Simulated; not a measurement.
# Zr2N: tests of the settings

The task, for Zr2N: test the smearing width on a coarse mesh, then test the level of the exchange-correlation grid.

Computed with an electronic-structure code (DFT PBEsol, scalar-relativistic, plane waves, PAW, unless a step's input says otherwise).

1 further run of the same task is left out (set aside as unsound or not needed). Runs told in other sessions of the task aren't counted.

## Step 1: The starting structure

It takes space group P4_2/mnm (No. 136, tetragonal). The conventional cell has a = 5.413 Å, b = 5.413 Å, c = 3.308 Å, α = 90.00°, β = 90.00°, γ = 90.00°. Around Zr (site symmetry m2m) lie 3 N at 2.27 Å. Around N (site symmetry mmm) lie 6 Zr at 2.27 Å.

Structure file:

```cif
data_structure
_symmetry_space_group_name_H-M 'P4_2/mnm'
_symmetry_Int_Tables_number 136
_cell_length_a 5.4130
_cell_length_b 5.4130
_cell_length_c 3.3078
_cell_angle_alpha 90.000
_cell_angle_beta 90.000
_cell_angle_gamma 90.000
_cell_volume 96.92
loop_
_atom_site_label
_atom_site_type_symbol
_atom_site_symmetry_multiplicity
_atom_site_Wyckoff_symbol
_atom_site_fract_x
_atom_site_fract_y
_atom_site_fract_z
_atom_site_occupancy
Zr1 Zr 4 f 0.29613 0.29613 0.00000 1
N1 N 2 a 0.00000 0.00000 0.00000 1
```

The structure comes from the Materials Project (structure only); it is used as listed.

## Step 2: The base input

The input, input.yaml:

```yaml
crystal:
  lattice:
    - [5.41300273, 0.0, 0.0]
    - [0.0, 5.41300273, 0.0]
    - [0.0, 0.0, 3.30778919]
  atoms:
    - { symbol: Zr, position: [0.29612546, 0.29612546, 0.0] }
    - { symbol: Zr, position: [0.70387454, 0.70387454, 0.0] }
    - { symbol: Zr, position: [0.79612546, 0.20387454, 0.5] }
    - { symbol: Zr, position: [0.20387454, 0.79612546, 0.5] }
    - { symbol: "N", position: [0.0, 0.0, 0.0] }
    - { symbol: "N", position: [0.5, 0.5, 0.5] }
basis:
  ecutwfc: 420
kpoints:
  mp_grid: { grid: [8, 8, 10] }
hamiltonian:
  xc: pbesol
scf:
  occupations: { method: gaussian, width: 0.1 }
output:
  forces: true
  stress: true
  eigenvalues: true
  populations: true
```


## Step 3: Smearing width on a coarse mesh set to Gaussian 0.01 eV

input.yaml, as its differences from that of step 2:

```diff
@@ -15,3 +15,3 @@
 kpoints:
-  mp_grid: { grid: [8, 8, 10] }
+  mp_grid: { grid: [4, 4, 5] }
 hamiltonian:
@@ -19,3 +19,3 @@
 scf:
-  occupations: { method: gaussian, width: 0.1 }
+  occupations: { method: gaussian, width: 0.01 }
 output:
@@ -24,2 +24 @@
   eigenvalues: true
-  populations: true
```

Started as:

```sh
dft run input.yaml --threads 1 --pin off --max-ram 2560MiB --backend cpu --events-out ev --progress --plain --runs-dir out
```

What it wrote, shortened:

```text
Warning: RAYON_NUM_THREADS=1 ignored (pool sized by the plan → 1); use --threads N
[...]
Pseudopotentials: kind: paw
Pseudopotential: Zr, paw, valence charge 12, recommended cutoff 420 eV (normal), Zr.paw
Pseudopotential: N, paw, valence charge 5, recommended cutoff 420 eV (normal), N.paw
Functional definition: PBEsol
[...]
Crystal: 6 atoms, lattice volume = 96.920 Å³
Basis set: ecut = 420 eV, 1863 PW (Γ), exchange–correlation on 80×80×48 points (8 copies of the dense FFT grid, shifted against one another)
Bands: 35, of which v1, the nominal top of the filled ones, is band 29 counted from 1 (28 counted from 0)
Symmetry: 16 space group operations
Space group: P42/mnm (ITA 136), of the structure as read, at distance tolerance 4.6e-5 Å
k-points: 18 of 80
[...]
SCF iter   1: F=—  HF=-17279.722297 eV  |F-HF|=—  |Δ(HF+E_count)|=         —  Δρ=7.48e-3  dr2=3.41e-2  ethr=1.77e-3  ⟨swp⟩=5.6  Hψ=2486  notcnv=0
[...]
SCF iter   6: F=-17279.714187 eV  HF=-17279.714187 eV  |F-HF|=2.49e-8  |Δ(HF+E_count)|=   1.46e-7  Δρ=8.82e-6  dr2=6.75e-8  ethr=1.72e-10  ⟨swp⟩=3.9  Hψ=2483  notcnv=0
[...]
SCF converged after 6 iterations
Free energy (F): -17279.714187 eV
[...]
E sigma→0 (E₀):  -17279.713962 eV
Entropy (-TS):   -0.000449 eV (-0.075 meV/atom)
Fermi energy:    14.786668 eV
[...]
--- Forces (eV/Å), atoms counted from 1 ---
  atom   1  Zr     0.13029312     0.13029312     0.00000000
  atom   2  Zr    -0.13029312    -0.13029312     0.00000000
  atom   3  Zr     0.13029312    -0.13029312     0.00000000
  atom   4  Zr    -0.13029312     0.13029312     0.00000000
  atom   5  N      0.00000000     0.00000000     0.00000000
  atom   6  N      0.00000000    -0.00000000     0.00000000
[...]
--- Stress (GPa, compression-positive) ---
       -4.383060       0.000000       0.000000
        0.000000      -4.383060       0.000000
        0.000000       0.000000      -5.580455
  P = ⅓ Tr σ = -4.7822 GPa (-47.822 kbar)
--- Band table (eV; the first three rows and the last of 18) ---
[...]
```

It took 8.8 s on 1 thread of Intel Xeon at 2.50GHz (Skylake/Cascade Lake), shared host; peak memory 0.39 GiB.

This run gives -2879.9523 eV/atom at zero smearing, pressure -4.78 GPa, largest force 0.184 eV/Å and no gap on the mesh.

## Step 4: Smearing width on a coarse mesh set to Gaussian 0.05 eV

input.yaml, as its differences from that of step 3:

```diff
@@ -19,3 +19,3 @@
 scf:
-  occupations: { method: gaussian, width: 0.01 }
+  occupations: { method: gaussian, width: 0.05 }
 output:
```

Started as:

```sh
dft run input.yaml --threads 1 --pin off --max-ram 2560MiB --backend cpu --events-out ev --progress --plain --runs-dir out
```

What it wrote, shortened:

```text
Warning: RAYON_NUM_THREADS=1 ignored (pool sized by the plan → 1); use --threads N
[...]
[... 4 set-up lines as earlier in the session ...]
[...]
Crystal: 6 atoms, lattice volume = 96.920 Å³
Basis set: ecut = 420 eV, 1863 PW (Γ), exchange–correlation on 80×80×48 points (8 copies of the dense FFT grid, shifted against one another)
Bands: 35, of which v1, the nominal top of the filled ones, is band 29 counted from 1 (28 counted from 0)
[... 2 set-up lines as earlier in the session ...]
k-points: 18 of 80
[...]
SCF iter   1: F=—  HF=-17279.725146 eV  |F-HF|=—  |Δ(HF+E_count)|=         —  Δρ=7.46e-3  dr2=3.39e-2  ethr=1.77e-3  ⟨swp⟩=4.9  Hψ=2430  notcnv=0  defer=1
[...]
SCF iter   7: F=-17279.717150 eV  HF=-17279.717150 eV  |F-HF|=5.60e-9  |Δ(HF+E_count)|=   4.03e-8  Δρ=3.00e-6  dr2=1.11e-8  ethr=1.72e-10  ⟨swp⟩=9.0  Hψ=2212  notcnv=0
[...]
SCF converged after 7 iterations
Free energy (F): -17279.717150 eV
[...]
E sigma→0 (E₀):  -17279.714225 eV
Entropy (-TS):   -0.005850 eV (-0.975 meV/atom)
Fermi energy:    14.780799 eV
[...]
--- Forces (eV/Å), atoms counted from 1 ---
  atom   1  Zr     0.12867902     0.12867902     0.00000000
  atom   2  Zr    -0.12867902    -0.12867902     0.00000000
  atom   3  Zr     0.12867902    -0.12867902     0.00000000
  atom   4  Zr    -0.12867902     0.12867902     0.00000000
  atom   5  N      0.00000000     0.00000000     0.00000000
  atom   6  N      0.00000000     0.00000000     0.00000000
[...]
--- Stress (GPa, compression-positive) ---
       -4.405051       0.000000       0.000000
        0.000000      -4.405051       0.000000
        0.000000       0.000000      -5.512044
  P = ⅓ Tr σ = -4.7740 GPa (-47.740 kbar)
--- Band table (eV; the first three rows and the last of 18) ---
[...]
```

Wall time 9 s (1 thread of Intel Xeon at 2.50GHz (Skylake/Cascade Lake), shared host); peak memory 0.39 GiB.

Read-out: -2879.9524 eV/atom at zero smearing, pressure -4.77 GPa, largest force 0.182 eV/Å and no gap on the mesh.

## Step 5: Smearing width on a coarse mesh: Gaussian 0.1 eV

input.yaml, as its differences from that of step 4:

```diff
@@ -19,3 +19,3 @@
 scf:
-  occupations: { method: gaussian, width: 0.05 }
+  occupations: { method: gaussian, width: 0.1 }
 output:
```

Started as:

```sh
dft run input.yaml --threads 1 --pin off --max-ram 2560MiB --backend cpu --events-out ev --progress --plain --runs-dir out
```

What it wrote, shortened:

```text
Warning: RAYON_NUM_THREADS=1 ignored (pool sized by the plan → 1); use --threads N
[...]
[... 4 set-up lines as earlier in the session ...]
[...]
Crystal: 6 atoms, lattice volume = 96.920 Å³
Basis set: ecut = 420 eV, 1863 PW (Γ), exchange–correlation on 80×80×48 points (8 copies of the dense FFT grid, shifted against one another)
Bands: 35, of which v1, the nominal top of the filled ones, is band 29 counted from 1 (28 counted from 0)
[... 2 set-up lines as earlier in the session ...]
k-points: 18 of 80
[...]
SCF iter   1: F=—  HF=-17279.732531 eV  |F-HF|=—  |Δ(HF+E_count)|=         —  Δρ=7.28e-3  dr2=3.19e-2  ethr=1.77e-3  ⟨swp⟩=4.6  Hψ=2426  notcnv=0
[...]
SCF iter   7: F=-17279.724962 eV  HF=-17279.724962 eV  |F-HF|=6.21e-9  |Δ(HF+E_count)|=   5.32e-8  Δρ=3.15e-6  dr2=1.21e-8  ethr=1.72e-10  ⟨swp⟩=8.7  Hψ=2212  notcnv=0
[...]
SCF converged after 7 iterations
Free energy (F): -17279.724962 eV
[...]
E sigma→0 (E₀):  -17279.715602 eV
Entropy (-TS):   -0.018719 eV (-3.120 meV/atom)
Fermi energy:    14.784428 eV
[...]
--- Forces (eV/Å), atoms counted from 1 ---
  atom   1  Zr     0.12269712     0.12269712     0.00000000
  atom   2  Zr    -0.12269712    -0.12269712     0.00000000
  atom   3  Zr     0.12269712    -0.12269712     0.00000000
  atom   4  Zr    -0.12269712     0.12269712     0.00000000
  atom   5  N      0.00000000    -0.00000000     0.00000000
  atom   6  N      0.00000000    -0.00000000     0.00000000
[...]
--- Stress (GPa, compression-positive) ---
       -4.495844       0.000000       0.000000
        0.000000      -4.495844       0.000000
        0.000000       0.000000      -5.320083
  P = ⅓ Tr σ = -4.7706 GPa (-47.706 kbar)
--- Band table (eV; the first three rows and the last of 18) ---
[...]
```

Run time: 10 s. Hardware: 1 thread of Intel Xeon at 2.50GHz (Skylake/Cascade Lake), shared host; peak memory 0.39 GiB.

Read-out: -2879.9526 eV/atom at zero smearing, pressure -4.77 GPa, largest force 0.174 eV/Å and no gap on the mesh.

## Step 6: Smearing width on a coarse mesh: Gaussian 0.2 eV

input.yaml, as its differences from that of step 5:

```diff
@@ -19,3 +19,3 @@
 scf:
-  occupations: { method: gaussian, width: 0.1 }
+  occupations: { method: gaussian, width: 0.2 }
 output:
```

Started as:

```sh
dft run input.yaml --threads 1 --pin off --max-ram 2560MiB --backend cpu --events-out ev --progress --plain --runs-dir out
```

What it wrote, shortened:

```text
Warning: RAYON_NUM_THREADS=1 ignored (pool sized by the plan → 1); use --threads N
[...]
[... 4 set-up lines as earlier in the session ...]
[...]
Crystal: 6 atoms, lattice volume = 96.920 Å³
Basis set: ecut = 420 eV, 1863 PW (Γ), exchange–correlation on 80×80×48 points (8 copies of the dense FFT grid, shifted against one another)
Bands: 35, of which v1, the nominal top of the filled ones, is band 29 counted from 1 (28 counted from 0)
[... 2 set-up lines as earlier in the session ...]
k-points: 18 of 80
[...]
SCF iter   1: F=—  HF=-17279.756116 eV  |F-HF|=—  |Δ(HF+E_count)|=         —  Δρ=7.02e-3  dr2=2.96e-2  ethr=1.77e-3  ⟨swp⟩=4.3  Hψ=2351  notcnv=0
[...]
SCF iter   7: F=-17279.749023 eV  HF=-17279.749023 eV  |F-HF|=5.33e-9  |Δ(HF+E_count)|=   5.57e-8  Δρ=3.08e-6  dr2=1.10e-8  ethr=1.72e-10  ⟨swp⟩=7.6  Hψ=2186  notcnv=0
[...]
SCF converged after 7 iterations
Free energy (F): -17279.749023 eV
[...]
E sigma→0 (E₀):  -17279.718421 eV
Entropy (-TS):   -0.061205 eV (-10.201 meV/atom)
Fermi energy:    14.806140 eV
[...]
--- Forces (eV/Å), atoms counted from 1 ---
  atom   1  Zr     0.10759840     0.10759840     0.00000000
  atom   2  Zr    -0.10759840    -0.10759840     0.00000000
  atom   3  Zr     0.10759840    -0.10759840     0.00000000
  atom   4  Zr    -0.10759840     0.10759840     0.00000000
  atom   5  N      0.00000000    -0.00000000     0.00000000
  atom   6  N      0.00000000     0.00000000     0.00000000
[...]
--- Stress (GPa, compression-positive) ---
       -4.594033       0.000000       0.000000
        0.000000      -4.594033       0.000000
        0.000000       0.000000      -5.115228
  P = ⅓ Tr σ = -4.7678 GPa (-47.678 kbar)
--- Band table (eV; the first three rows and the last of 18) ---
[...]
```

Run time: 8.7 s. Hardware: 1 thread of Intel Xeon at 2.50GHz (Skylake/Cascade Lake), shared host; peak memory 0.39 GiB.

This run gives -2879.9531 eV/atom at zero smearing, pressure -4.77 GPa, largest force 0.152 eV/Å and no gap on the mesh.

## Step 7: Smearing width on a coarse mesh: Gaussian 0.4 eV

input.yaml, as its differences from that of step 6:

```diff
@@ -19,3 +19,3 @@
 scf:
-  occupations: { method: gaussian, width: 0.2 }
+  occupations: { method: gaussian, width: 0.4 }
 output:
```

Started as:

```sh
dft run input.yaml --threads 1 --pin off --max-ram 2560MiB --backend cpu --events-out ev --progress --plain --runs-dir out
```

What it wrote, shortened:

```text
Warning: RAYON_NUM_THREADS=1 ignored (pool sized by the plan → 1); use --threads N
[...]
[... 4 set-up lines as earlier in the session ...]
[...]
Crystal: 6 atoms, lattice volume = 96.920 Å³
Basis set: ecut = 420 eV, 1863 PW (Γ), exchange–correlation on 80×80×48 points (8 copies of the dense FFT grid, shifted against one another)
Bands: 35, of which v1, the nominal top of the filled ones, is band 29 counted from 1 (28 counted from 0)
[... 2 set-up lines as earlier in the session ...]
k-points: 18 of 80
[...]
SCF iter   1: F=—  HF=-17279.850463 eV  |F-HF|=—  |Δ(HF+E_count)|=         —  Δρ=6.58e-3  dr2=2.56e-2  ethr=1.77e-3  ⟨swp⟩=4.0  Hψ=2307  notcnv=0
[...]
SCF iter   7: F=-17279.844271 eV  HF=-17279.844271 eV  |F-HF|=4.40e-9  |Δ(HF+E_count)|=   4.08e-8  Δρ=2.82e-6  dr2=9.11e-9  ethr=1.72e-10  ⟨swp⟩=5.1  Hψ=2054  notcnv=0
[...]
SCF converged after 7 iterations
Free energy (F): -17279.844271 eV
[...]
E sigma→0 (E₀):  -17279.715421 eV
Entropy (-TS):   -0.257699 eV (-42.950 meV/atom)
Fermi energy:    14.831147 eV
[...]
--- Forces (eV/Å), atoms counted from 1 ---
  atom   1  Zr     0.06475271     0.06475271     0.00000000
  atom   2  Zr    -0.06475271    -0.06475271     0.00000000
  atom   3  Zr     0.06475271    -0.06475271     0.00000000
  atom   4  Zr    -0.06475271     0.06475271     0.00000000
  atom   5  N      0.00000000    -0.00000000     0.00000000
  atom   6  N      0.00000000    -0.00000000     0.00000000
[...]
--- Stress (GPa, compression-positive) ---
       -4.627889       0.000000       0.000000
        0.000000      -4.627889       0.000000
        0.000000       0.000000      -4.938739
  P = ⅓ Tr σ = -4.7315 GPa (-47.315 kbar)
--- Band table (eV; the first three rows and the last of 18) ---
[...]
```

Run time: 8.4 s. Hardware: 1 thread of Intel Xeon at 2.50GHz (Skylake/Cascade Lake), shared host; peak memory 0.39 GiB.

Read-out: -2879.9526 eV/atom at zero smearing, pressure -4.73 GPa, largest force 0.092 eV/Å and no gap on the mesh.

[end of part 1 of 2]
